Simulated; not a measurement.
# InP: stress in a strained cell

Aim: deform InP (equal xx and yy strain of -2 %) and compute stress, forces and field gradients with LAPW, PAW and all-electron datasets made for the crystal.

Method: DFT PBE, scalar-relativistic.

## (1) The structure to begin with

It takes space group Fm-3m (No. 225, cubic). The conventional cell has a = 5.710 Å, b = 5.710 Å, c = 5.710 Å, α = 90.00°, β = 90.00°, γ = 90.00°. In (site symmetry m-3m) is surrounded by 6 P at 2.85 Å. P (site symmetry m-3m) has 6 In at 2.85 Å as nearest neighbours.

Coordinates:

```
In P
1.0
     0.00000    2.85500    2.85500
     2.85500    0.00000    2.85500
     2.85500    2.85500    0.00000
In P
1 1
Cartesian
  0.0000 0.0000 0.0000
  2.8550 2.8550 2.8550
```

Atoms are numbered in the order of the input: In1, P2.

## (2) The deformed structure

Space group Fm-3m before, I4/mmm after.

## (3) All-electron LAPW

File input.yaml:

```yaml
crystal:
  lattice:
    - [0.0, 2.7979, 2.855]
    - [2.7979, 0.0, 2.855]
    - [2.7979, 2.7979, 0.0]
  atoms:
    - { symbol: In, position: [0.0, 0.0, 0.0] }
    - { symbol: P, position: [0.5, 0.5, 0.5] }
kpoints:
  mp_grid: { grid: [11, 11, 11] }
  band_path:
    path:
      - [0.0, 0.0, 0.0]
      - [0.0, 0.5, 0.5]
      - [0.25, 0.75, 0.5]
      - [0.0, 0.5, 0.0]
      - [0.0, 0.0, 0.0]
      - [0.5, 0.5, 0.0]
      - [0.37005, 0.62995, 0.0]
      - [-0.37005, 0.37005, 0.0]
      - [0.0, 0.0, 0.0]
    npoints: 5
scf:
  occupations: { method: fermi_dirac, width: 0.03 }
hamiltonian:
  xc: pbe
  pseudopotentials: { kind: all_electron, lapw: { basis_error: 0.00025 } }
output:
  forces: true
  stress: true
  eigenvalues: true
```

On the command line:

```console
dft run input.yaml --threads 1 --pin off --max-ram 3072MiB --backend cpu --events-out ev --progress --plain --runs-dir out
```

Log, cut to the lines that bear on the results:

```text
LAPW: plane waves up to 7.673 Å⁻¹, error target 2.5e-4 eV per atom; small_component_spin mean_spin; P in spheres of 1.221 Å, 13 of its electrons in bands, Dirac shells []; In in spheres of 1.577 Å, 21 of its electrons in bands, Dirac shells []
[...]
Pseudopotentials: kind: all_electron
Pseudopotential: In, LAPW, valence charge 21, Koelling and Harmon's equation, gaussian nucleus
Pseudopotential: P, LAPW, valence charge 13, Koelling and Harmon's equation, gaussian nucleus
Functional definition: PBE
[...]
Crystal: 2 atoms, lattice volume = 44.699 Å³
Basis set: ecut = 224.33346063998778 eV, 331 PW (Γ), exchange–correlation at level 2
Bands: 21, of which v1, the nominal top of the filled ones, is band 17 counted from 1 (16 counted from 0)
Symmetry: 16 space group operations
Space group: I4/mmm (ITA 139), of the structure as read, at distance tolerance 3.5e-5 Å
k-points: 126 of 1331
[...]
SCF iter   1: F=—  HF=-169355.221816 eV  |F-HF|=—  |Δ(HF+E_count)|=         —  Δρ=2.94e-2  dr2=7.79e-1  ethr=2.29e-3  ⟨swp⟩=2.0  Hψ=17548  notcnv=0
[...]
the basis was enlarged: its passes take 393.9 KiB over the memory plan, 1 of 1 planned eigensolver slots
[...]
SCF iter   8: F=-169354.919587 eV  HF=-169354.919587 eV  |F-HF|=2.56e-9  |Δ(HF+E_count)|=   2.17e-6  Δρ=9.84e-6  dr2=5.12e-8  ethr=4.35e-9  ⟨swp⟩=3.0  Hψ=7983  notcnv=0
[...]
the search or the solves at the SCF's close seem to have found levels that the self-consistency loop had missed (the run counts 1). By its estimate they hold under 1e-12 electrons; where the run keeps them, the occupations were computed again with them
NSCF: frozen V_eff on 41 k-points
SCF converged after 8 iterations
Free energy (F): -169354.919587 eV
[...]
E sigma→0 (E₀):  -169354.918413 eV
Entropy (-TS):   -0.002347 eV (-1.174 meV/atom)
Fermi energy:    10.814670 eV
[...]
--- Forces (eV/Å), atoms counted from 1 ---
  atom   1  In    -0.00000000     0.00000000     0.00000000
  atom   2  P      0.00000000    -0.00000000    -0.00000000
[...]
--- Stress (GPa, compression-positive) ---
       -2.593645      -0.000000      -0.000000
       -0.000000      -2.593645       0.000000
       -0.000000       0.000000      -4.619169
  P = ⅓ Tr σ = -3.2688 GPa (-32.688 kbar)
--- Band table (eV; the first three rows and the last of 126) ---
  k-point 0: bands = ["-157.0400", "-107.5271", "-107.5271", "-107.5241", "-104.2290", "-62.7166", "-62.7118", "-62.7118", "-3.3254", "-3.3247", "-3.3136", "-3.3048", "-3.3048", "-0.8074", "10.5269", "10.5269", "10.7054", "10.9622", "17.8149", "17.9582", "17.9582"]
[...]
```

It took 14 s on 1 thread of Intel Xeon 6975P-C (Granite Rapids), shared host; peak memory 0.53 GiB.

This run gives: pressure -3.27 GPa; no gap.

## (4) Frozen-core PAW

File input.yaml:

```yaml
crystal:
  lattice:
    - [0.0, 2.7979, 2.855]
    - [2.7979, 0.0, 2.855]
    - [2.7979, 2.7979, 0.0]
  atoms:
    - { symbol: In, position: [0.0, 0.0, 0.0] }
    - { symbol: P, position: [0.5, 0.5, 0.5] }
kpoints:
  mp_grid: { grid: [11, 11, 11] }
scf:
  occupations: { method: fermi_dirac, width: 0.03 }
hamiltonian:
  xc: pbe
  pseudopotentials: { kind: paw }
output:
  forces: true
  stress: true
  eigenvalues: true
  efg: { contact_densities: true }
```

On the command line:

```console
dft run input.yaml --threads 1 --pin off --max-ram 3072MiB --backend cpu --events-out ev --progress --plain --runs-dir out
```

Log, cut to the lines that bear on the results:

```text
In: output.efg is read without spin–orbit coupling, which moves field gradients at and beside such atoms by some per cent and up to a factor of two; PAW files take it under magnetization.noncollinear and magnetization.spin_orbit
[...]
Pseudopotentials: kind: paw
Pseudopotential: In, paw, valence charge 13, recommended cutoff 420 eV (normal)
Pseudopotential: P, paw, valence charge 5, recommended cutoff 420 eV (normal)
[... 1 set-up line as earlier in the session ...]
[...]
Crystal: 2 atoms, lattice volume = 44.699 Å³
Basis set: ecut = 420 eV, 893 PW (Γ), exchange–correlation on 54×54×54 points (8 copies of the dense FFT grid, shifted against one another)
Bands: 13, of which v1, the nominal top of the filled ones, is band 9 counted from 1 (8 counted from 0)
[... 2 set-up lines as earlier in the session ...]
k-points: 126 of 1331
[...]
Fermi energy:    8.447248 eV
[...]
--- Forces (eV/Å), atoms counted from 1 ---
  atom   1  In     0.00000000     0.00000000     0.00000000
  atom   2  P      0.00000000    -0.00000000    -0.00000000
[...]
--- Stress (GPa, compression-positive) ---
       -2.601053       0.000000      -0.000000
        0.000000      -2.601053      -0.000000
       -0.000000      -0.000000      -4.626016
  P = ⅓ Tr σ = -3.2760 GPa (-32.760 kbar)
--- PAW observables at the nuclei: V_zz in 10²¹ V/m², potentials from the cell's mean, atoms counted from 1 ---
  atom   1  In V_zz =    +1.906450   η = 0.0000   by run symmetry: allowed
            electrostatic potential = -7938.062402 V   contact ρ = 1133017.891140 e/Å³
  atom   2  P  V_zz =    -0.184330   η = 0.0000   by run symmetry: allowed
            electrostatic potential = -1496.630476 V   contact ρ = 16025.829441 e/Å³
--- Band table (eV; the first three rows and the last of 126) ---
  k-point 0: bands = ["-5.6887", "-5.6886", "-5.6771", "-5.6686", "-5.6686", "-3.1748", "8.1595", "8.1595", "8.3381", "8.5960", "15.4467", "15.5899", "15.5899"]
[...]
```

It took 3.2 s on 1 thread of Intel Xeon 6975P-C (Granite Rapids), shared host; peak memory 0.45 GiB.

Result: pressure -3.28 GPa; no gap; Vzz In1 1.91 (η = 0.00), P2 -0.18 (η = 0.00) (10²¹ V/m²).

## (5) All-electron PAW on datasets made for the crystal

input.yaml: that of step 4 with these lines changed.

```diff
@@ -14,3 +14,3 @@
   xc: pbe
-  pseudopotentials: { kind: paw }
+  pseudopotentials: { kind: all_electron, datasets: crystal }
 output:
```

On the command line:

```console
dft run input.yaml --threads 1 --pin off --max-ram 3072MiB --backend cpu --events-out ev --progress --plain --runs-dir out
```

Log, cut to the lines that bear on the results:

```text
[...]
In: output.efg is read without spin–orbit coupling, which moves field gradients at and beside such atoms by some per cent and up to a factor of two; PAW files take it under magnetization.noncollinear and magnetization.spin_orbit
[...]
[... 1 set-up line as earlier in the session ...]
Pseudopotential: In, paw, valence charge 21, recommended cutoff 240 eV (normal), Koelling and Harmon's equation, gaussian nucleus
Pseudopotential: P, paw, valence charge 5, recommended cutoff 240 eV (normal), Koelling and Harmon's equation, gaussian nucleus
[... 1 set-up line as earlier in the session ...]
[...]
Crystal: 2 atoms, lattice volume = 44.699 Å³
Basis set: ecut = 240 eV, 347 PW (Γ), exchange–correlation on 48×48×40 points (8 copies of the dense FFT grid, shifted against one another)
Bands: 13, of which v1, the nominal top of the filled ones, is band 9 counted from 1 (8 counted from 0)
[... 1 set-up line as earlier in the session ...]
[...]
  atom   1  In    -0.00000000     0.00000000     0.00000000
  atom   2  P      0.00000000    -0.00000000    -0.00000000
[...]
--- Stress (GPa, compression-positive) ---
       -2.591365       0.000000      -0.000000
        0.000000      -2.591365      -0.000000
       -0.000000      -0.000000      -4.617667
  P = ⅓ Tr σ = -3.2668 GPa (-32.668 kbar)
  It holds what live shells' own plane waves past their cutoff add
--- PAW observables at the nuclei: V_zz in 10²¹ V/m², potentials from the cell's mean, atoms counted from 1 ---
  atom   1  In V_zz =    +1.906064   η = 0.0000   by run symmetry: allowed
            electrostatic potential = -7937.961439 V   contact ρ = 1132958.993835 e/Å³
  atom   2  P  V_zz =    -0.179589   η = 0.0000   by run symmetry: allowed
            electrostatic potential = -1496.536240 V   contact ρ = 16038.785351 e/Å³
--- Band table (eV; the first three rows and the last of 126) ---
  k-point 0: bands = ["-3.3256", "-3.3248", "-3.3137", "-3.3048", "-3.3048", "-0.8075", "10.5268", "10.5268", "10.7053", "10.9621", "17.8148"]
[...]
```

Run time: 7.6 s. Hardware: 1 thread of Intel Xeon 6975P-C (Granite Rapids), shared host; peak memory 0.58 GiB.

This run gives: pressure -3.27 GPa; no gap; Vzz In1 1.91 (η = 0.00), P2 -0.18 (η = 0.00) (10²¹ V/m²).

## (6) Side by side

Stress (GPa, compression positive):

| method | xx | yy | zz | yz | xz | xy |
| --- | --- | --- | --- | --- | --- | --- |
| LAPW | -2.59 | -2.59 | -4.62 | 0.00 | 0.00 | 0.00 |
| PAW | -2.60 | -2.60 | -4.63 | 0.00 | 0.00 | 0.00 |
| crystal datasets | -2.59 | -2.59 | -4.62 | 0.00 | 0.00 | 0.00 |

```
          method  pressure (GPa)  Vzz In1 (10²¹ V/m²)  Vzz P2 (10²¹ V/m²)  SCF cycles, all passes
            LAPW           -3.27                    –                   –                       8
             PAW           -3.28                 1.91               -0.18                       7
crystal datasets           -3.27                 1.91               -0.18                       8
```

## (7) Results

```
                                 quantity                                              value
                                 pressure  LAPW -3.27, PAW -3.28, crystal datasets -3.27 GPa
largest shear or deviatoric stress (LAPW)                                           1.35 GPa
```

The largest part of the stress beyond the pressure is 1.35 GPa in size, in the zz component; the atoms are carried along and not relaxed. No run of the undeformed cell stands beside it, so the pressure holds what the given cell had before the change. PAW: stress within 0.01 GPa of LAPW. Crystal datasets: stress within 0.01 GPa of LAPW.
